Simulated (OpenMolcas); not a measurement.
# Nd²⁺ among point charges: CASSCF levels and susceptibility

How does a field of 6 point charges split the states of Nd²⁺, and what χT follows?

Method: state-averaged CASSCF, spin-orbit coupling by RASSI with atomic mean-field integrals. Code: OpenMolcas 26.06.

## Step 1: The atom as given

```
Species                           : Nd²⁺ (neodymium, Z = 60, 58 electrons)
Basis                             : ANO-RCC-VDZP [7s6p4d2f1g], 68 functions
Scalar Hamiltonian                : DKH2, point nucleus
Inactive shells                   : 1s 2s 2p 3s 3p 3d 4s 4p 4d 5s 5p
Active space                      : 4 electrons in 7 orbitals (4f)
Some configurations of this space : 4f4
Orbitals                          : optimised for the highest spin of each parity, averaged over all roots
```

The outer shells:

4f4
```
4f [↑ ][↑ ][↑ ][↑ ][  ][  ][  ]
```

The ion sits among 6 point charges of -1.5 e arranged as an octahedron (Oh), 3 Å from the ion.

The work runs as a chain of OpenMolcas steps in one folder; each step below is one input file. Labels, J, g values, rates, χT and fits are worked out afterwards by a script from the matrices that RASSI stores. The input lists half of the charges; inversion (Group=XYZ) makes the rest.

## Step 2: One- and two-electron integrals

Contents of a.inp:

```
&GATEWAY
Coord
1

Nd 0.0 0.0 0.0
Basis=ANO-RCC-VDZP
Group=XYZ
NoMove
AngMom=0.0 0.0 0.0
AMFI
XField
3 Angstrom 0
3.000000 0.000000 0.000000 -1.500000
0.000000 3.000000 0.000000 -1.500000
0.000000 0.000000 3.000000 -1.500000
&SEWARD
```

Command:

```bash
OMP_NUM_THREADS=1 MOLCAS_MEM=2252 MOLCAS_PROJECT=a pymolcas a.inp > a.log
```

The log of the run:

```text
Basis set label: ND.ANO-RCC...7S6P4D2F1G.

      Electronic valence basis set:
      ------------------
      Associated Effective Charge  60.000000 au
      Associated Actual Charge     60.000000 au
      Nuclear Model: Point charge

      Shell  nPrim  nBasis  Cartesian Spherical Contaminant
         s      25       7        X
         p      22       6        X
         d      15       4                 X
         f      11       2                 X
         g       4       1                 X
                  Relativistic Douglas-Kroll-Hess integrals:
                    - DKH order of Hamiltonian: 2
                    - DKH order of Properties : 0
                  Atomic mean-field integrals
```

## Step 3: Reference wave functions, quintets of even parity, 35 roots

Contents of a.inp:

```
&RASSCF
FileOrb=start.orb
Symmetry=1
Spin=5
nActEl=4 0 0
Inactive=15 12
Ras2=0 7
CIRoot=35 35 1
SDav=35
CIMx=300
Iter=120 100
PrWF=0.3
OrbListing=Nothing
MaxOrb=0
>>> COPY $Project.JobIph JOB001
```

start.orb holds the contracted functions of the basis, ordered by shell, or the orbitals of the step before.

The log of the run:

```text
Wave function specifications:
      -----------------------------

      Number of closed shell electrons          54
      Number of electrons in active shells       4
      Max number of holes in RAS1 space          0
      Max nr of electrons in RAS3 space          0
      Number of inactive orbitals               27
      Number of active orbitals                  7
      Number of secondary orbitals              34
      Spin quantum number                      2.0
      State symmetry                             1
Orbital specifications:
      -----------------------

      Symmetry species                           1   2
                                                ag  au
      Frozen orbitals                            0   0
      Inactive orbitals                         15  12
      Active orbitals                            0   7
      RAS1 orbitals                              0   0
      RAS2 orbitals                              0   7
      RAS3 orbitals                              0   0
      Secondary orbitals                        21  13
      Deleted orbitals                           0   0
      Number of basis functions                 36  32
      Number of CSFs                            35
      Number of root(s) required                35
      Iter CI   SX   CI       RASSCF       Energy    max ROT     max BLB   max BLB  Level Ln srch  Step   QN
          iter iter root      energy       change     param      element    value   shift minimum  type update
 Nr of preliminary CI iterations:   1
      Total energies have been shifted. Add                -9000.00 au
        1   1    8    0  -618.57293086    0.00E+00   3.55E-02   13  26 1  4.27E-02*  0.74   0.00    SX    NO
        2   1    7    0  -618.58155873   -8.63E-03* -7.23E-03   11  24 1 -2.73E-02*  0.65   0.00    SX    NO
        3   1    7    0  -618.58252508   -9.66E-04* -4.37E-03   14  27 1  6.16E-03*  0.67   0.00    SX    NO
        4   1    7    0  -618.58266780   -1.43E-04* -9.76E-04   10  23 1 -3.30E-03*  0.66   0.00    SX    NO
        5   1    6    0  -618.58268965   -2.18E-05* -4.87E-04   14  27 1  9.03E-04*  0.67   0.85    QN   YES
        6   1    6    0  -618.58269360   -3.95E-06* -2.06E-04   10  20 2  3.77E-04*  0.67   1.42    LS   YES
        7   1    5    0  -618.58269398   -3.83E-07* -1.53E-04   10  20 2  2.95E-04*  0.67   1.00    QN   YES
        8   1    5    0  -618.58269419   -2.14E-07* -3.11E-05   12  22 2  5.44E-05   0.67   1.22    QN   YES
        9   1    5    0  -618.58269420   -1.14E-08*  6.31E-06   15  16 1 -2.81E-05   0.67   1.13    QN   YES
       10   1    3    0  -618.58269421   -6.89E-10   2.37E-06   15  16 1 -7.37E-06   0.67   1.33    QN   YES
      Convergence after 10 iterations
       11   1    3    0  -618.58269421   -7.28E-11   2.37E-06   10  20 2 -9.09E-07   0.67   1.33    QN   YES
      Natural orbitals and occupation numbers for root  1
      sym 2:   0.569243   0.797399   0.498290   0.498290   0.498290   0.569243   0.569243
      Natural orbitals and occupation numbers for root  2
      sym 2:   0.403008   0.851577   0.471732   0.287258   0.780426   0.535736   0.670263
      Natural orbitals and occupation numbers for root  3
      sym 2:   0.453673   0.913426   0.355940   0.685132   0.244455   0.792098   0.555276
::    RASSCF root number  1 Total energy:  -9618.64382389
::    RASSCF root number  2 Total energy:  -9618.64371839
::    RASSCF root number  3 Total energy:  -9618.64371839
::    RASSCF root number  4 Total energy:  -9618.64371839
::    RASSCF root number  5 Total energy:  -9618.64363145
::    RASSCF root number  6 Total energy:  -9618.64363145
::    RASSCF root number  7 Total energy:  -9618.64363145
::    RASSCF root number  8 Total energy:  -9618.64301442
::    RASSCF root number  9 Total energy:  -9618.64299888
::    RASSCF root number 10 Total energy:  -9618.64299888
::    RASSCF root number 11 Total energy:  -9618.64299888
::    RASSCF root number 12 Total energy:  -9618.64299215
::    RASSCF root number 13 Total energy:  -9618.64299215
::    RASSCF root number 14 Total energy:  -9618.58345567
::    RASSCF root number 15 Total energy:  -9618.58285995
::    RASSCF root number 16 Total energy:  -9618.58285995
::    RASSCF root number 17 Total energy:  -9618.58285995
::    RASSCF root number 18 Total energy:  -9618.58273470
::    RASSCF root number 19 Total energy:  -9618.58227211
::    RASSCF root number 20 Total energy:  -9618.58227211
::    RASSCF root number 21 Total energy:  -9618.58227211
::    RASSCF root number 22 Total energy:  -9618.54888481
::    RASSCF root number 23 Total energy:  -9618.54843150
::    RASSCF root number 24 Total energy:  -9618.54843150
::    RASSCF root number 25 Total energy:  -9618.54843150
::    RASSCF root number 26 Total energy:  -9618.54808469
::    RASSCF root number 27 Total energy:  -9618.54808469
::    RASSCF root number 28 Total energy:  -9618.54725787
::    RASSCF root number 29 Total energy:  -9618.54725787
::    RASSCF root number 30 Total energy:  -9618.54725787
```

## Step 4: CASSCF: triplets of even parity, 162 roots

Contents of a.inp:

```
&RASSCF
FileOrb=start.orb
Symmetry=1
Spin=3
nActEl=4 0 0
Inactive=15 12
Ras2=0 7
CIRoot=162 162 1
SDav=210
CIMx=300
Iter=120 100
PrWF=0.3
OrbListing=Nothing
MaxOrb=0
CIOnly
>>> COPY $Project.JobIph JOB002
```

Command:

```bash
OMP_NUM_THREADS=1 MOLCAS_MEM=2252 MOLCAS_PROJECT=a pymolcas a.inp > a.log
```

The log of the run:

```text
Wave function specifications:
      -----------------------------

      Number of closed shell electrons          54
      Number of electrons in active shells       4
      Max number of holes in RAS1 space          0
      Max nr of electrons in RAS3 space          0
      Number of inactive orbitals               27
      Number of active orbitals                  7
      Number of secondary orbitals              34
      Spin quantum number                      1.0
      State symmetry                             1
Orbital specifications:
      -----------------------

      Symmetry species                           1   2
                                                ag  au
      Frozen orbitals                            0   0
      Inactive orbitals                         15  12
      Active orbitals                            0   7
      RAS1 orbitals                              0   0
      RAS2 orbitals                              0   7
      RAS3 orbitals                              0   0
      Secondary orbitals                        21  13
      Deleted orbitals                           0   0
      Number of basis functions                 36  32
      Number of CSFs                           210
      Number of root(s) required               162
      Iter CI   SX   CI       RASSCF       Energy    max ROT     max BLB   max BLB  Level Ln srch  Step   QN
          iter iter root      energy       change     param      element    value   shift minimum  type update
 Nr of preliminary CI iterations:   1
        1   1    0    0 -9618.50070747    0.00E+00   0.00E+00   13  26 2 -7.22E-03*  0.00   0.00    SX    NO
      Natural orbitals and occupation numbers for root  1
      sym 2:   0.571436   0.587374   0.543831   0.563226   0.554448   0.587849   0.591836
      Natural orbitals and occupation numbers for root  2
      sym 2:   0.543840   0.593201   0.560404   0.554489   0.590475   0.587533   0.570057
      Natural orbitals and occupation numbers for root  3
      sym 2:   0.586656   0.590333   0.557040   0.561687   0.544589   0.587653   0.572042
::    RASSCF root number  1 Total energy:  -9618.57171123
::    RASSCF root number  2 Total energy:  -9618.57171123
::    RASSCF root number  3 Total energy:  -9618.57171123
::    RASSCF root number  4 Total energy:  -9618.57168347
::    RASSCF root number  5 Total energy:  -9618.57168347
::    RASSCF root number  6 Total energy:  -9618.57168347
::    RASSCF root number  7 Total energy:  -9618.57154428
::    RASSCF root number  8 Total energy:  -9618.57146931
::    RASSCF root number  9 Total energy:  -9618.57146931
::    RASSCF root number 10 Total energy:  -9618.57146931
::    RASSCF root number 11 Total energy:  -9618.57143583
::    RASSCF root number 12 Total energy:  -9618.57143583
::    RASSCF root number 13 Total energy:  -9618.57139527
::    RASSCF root number 14 Total energy:  -9618.57139527
::    RASSCF root number 15 Total energy:  -9618.57139527
::    RASSCF root number 16 Total energy:  -9618.55213696
::    RASSCF root number 17 Total energy:  -9618.55213696
::    RASSCF root number 18 Total energy:  -9618.55213696
::    RASSCF root number 19 Total energy:  -9618.55199552
::    RASSCF root number 20 Total energy:  -9618.55199552
::    RASSCF root number 21 Total energy:  -9618.55112870
::    RASSCF root number 22 Total energy:  -9618.55112870
::    RASSCF root number 23 Total energy:  -9618.55112870
::    RASSCF root number 24 Total energy:  -9618.55083109
::    RASSCF root number 25 Total energy:  -9618.55083109
::    RASSCF root number 26 Total energy:  -9618.55083109
::    RASSCF root number 27 Total energy:  -9618.54429700
::    RASSCF root number 28 Total energy:  -9618.54429700
::    RASSCF root number 29 Total energy:  -9618.54429700
::    RASSCF root number 30 Total energy:  -9618.54393459
```

CIOnly: the orbitals of an earlier block are kept, and only the CI is solved.

## Step 5: CASSCF: singlets of even parity, 162 roots

Contents of a.inp:

```
&RASSCF
FileOrb=start.orb
Symmetry=1
Spin=1
nActEl=4 0 0
Inactive=15 12
Ras2=0 7
CIRoot=162 162 1
SDav=196
CIMx=300
Iter=120 100
PrWF=0.3
OrbListing=Nothing
MaxOrb=0
CIOnly
>>> COPY $Project.JobIph JOB003
```

The log of the run:

```text
Wave function specifications:
      -----------------------------

      Number of closed shell electrons          54
      Number of electrons in active shells       4
      Max number of holes in RAS1 space          0
      Max nr of electrons in RAS3 space          0
      Number of inactive orbitals               27
      Number of active orbitals                  7
      Number of secondary orbitals              34
      Spin quantum number                      0.0
      State symmetry                             1
Orbital specifications:
      -----------------------

      Symmetry species                           1   2
                                                ag  au
      Frozen orbitals                            0   0
      Inactive orbitals                         15  12
      Active orbitals                            0   7
      RAS1 orbitals                              0   0
      RAS2 orbitals                              0   7
      RAS3 orbitals                              0   0
      Secondary orbitals                        21  13
      Deleted orbitals                           0   0
      Number of basis functions                 36  32
      Number of CSFs                           196
      Number of root(s) required               162
      Iter CI   SX   CI       RASSCF       Energy    max ROT     max BLB   max BLB  Level Ln srch  Step   QN
          iter iter root      energy       change     param      element    value   shift minimum  type update
 Nr of preliminary CI iterations:   1
        1   1    0    0 -9618.43977862    0.00E+00   0.00E+00   13  26 2 -1.25E-02*  0.00   0.00    SX    NO
      Natural orbitals and occupation numbers for root  1
      sym 2:   0.540014   0.509911   0.682316   0.705150   0.406796   0.390132   0.765681
      Natural orbitals and occupation numbers for root  2
      sym 2:   0.588593   0.387404   0.664995   0.380326   0.562464   0.777979   0.638238
      Natural orbitals and occupation numbers for root  3
      sym 2:   0.741988   0.696700   0.421602   0.400607   0.592328   0.633950   0.512825
::    RASSCF root number  1 Total energy:  -9618.52767888
::    RASSCF root number  2 Total energy:  -9618.52767888
::    RASSCF root number  3 Total energy:  -9618.52767888
::    RASSCF root number  4 Total energy:  -9618.52767310
::    RASSCF root number  5 Total energy:  -9618.52767310
::    RASSCF root number  6 Total energy:  -9618.52765829
::    RASSCF root number  7 Total energy:  -9618.52765829
::    RASSCF root number  8 Total energy:  -9618.52765829
::    RASSCF root number  9 Total energy:  -9618.52752574
::    RASSCF root number 10 Total energy:  -9618.52752574
::    RASSCF root number 11 Total energy:  -9618.52752574
::    RASSCF root number 12 Total energy:  -9618.52751520
::    RASSCF root number 13 Total energy:  -9618.52751520
::    RASSCF root number 14 Total energy:  -9618.52750197
::    RASSCF root number 15 Total energy:  -9618.52750197
::    RASSCF root number 16 Total energy:  -9618.52750197
::    RASSCF root number 17 Total energy:  -9618.52748674
::    RASSCF root number 18 Total energy:  -9618.51446141
::    RASSCF root number 19 Total energy:  -9618.51446141
::    RASSCF root number 20 Total energy:  -9618.51442644
::    RASSCF root number 21 Total energy:  -9618.51442644
::    RASSCF root number 22 Total energy:  -9618.51442644
::    RASSCF root number 23 Total energy:  -9618.50545038
::    RASSCF root number 24 Total energy:  -9618.50545038
::    RASSCF root number 25 Total energy:  -9618.50545038
::    RASSCF root number 26 Total energy:  -9618.50418112
::    RASSCF root number 27 Total energy:  -9618.50418112
::    RASSCF root number 28 Total energy:  -9618.50372633
::    RASSCF root number 29 Total energy:  -9618.50372633
::    RASSCF root number 30 Total energy:  -9618.50372633
```

CIOnly: the orbitals of an earlier block are kept, and only the CI is solved.

(Part 1 of 2 ends here.)

Time and hardware: the OpenMolcas run behind this took 56 s on one thread of Intel Xeon 6975P-C (Granite Rapids). The host was shared, so the time is rough.
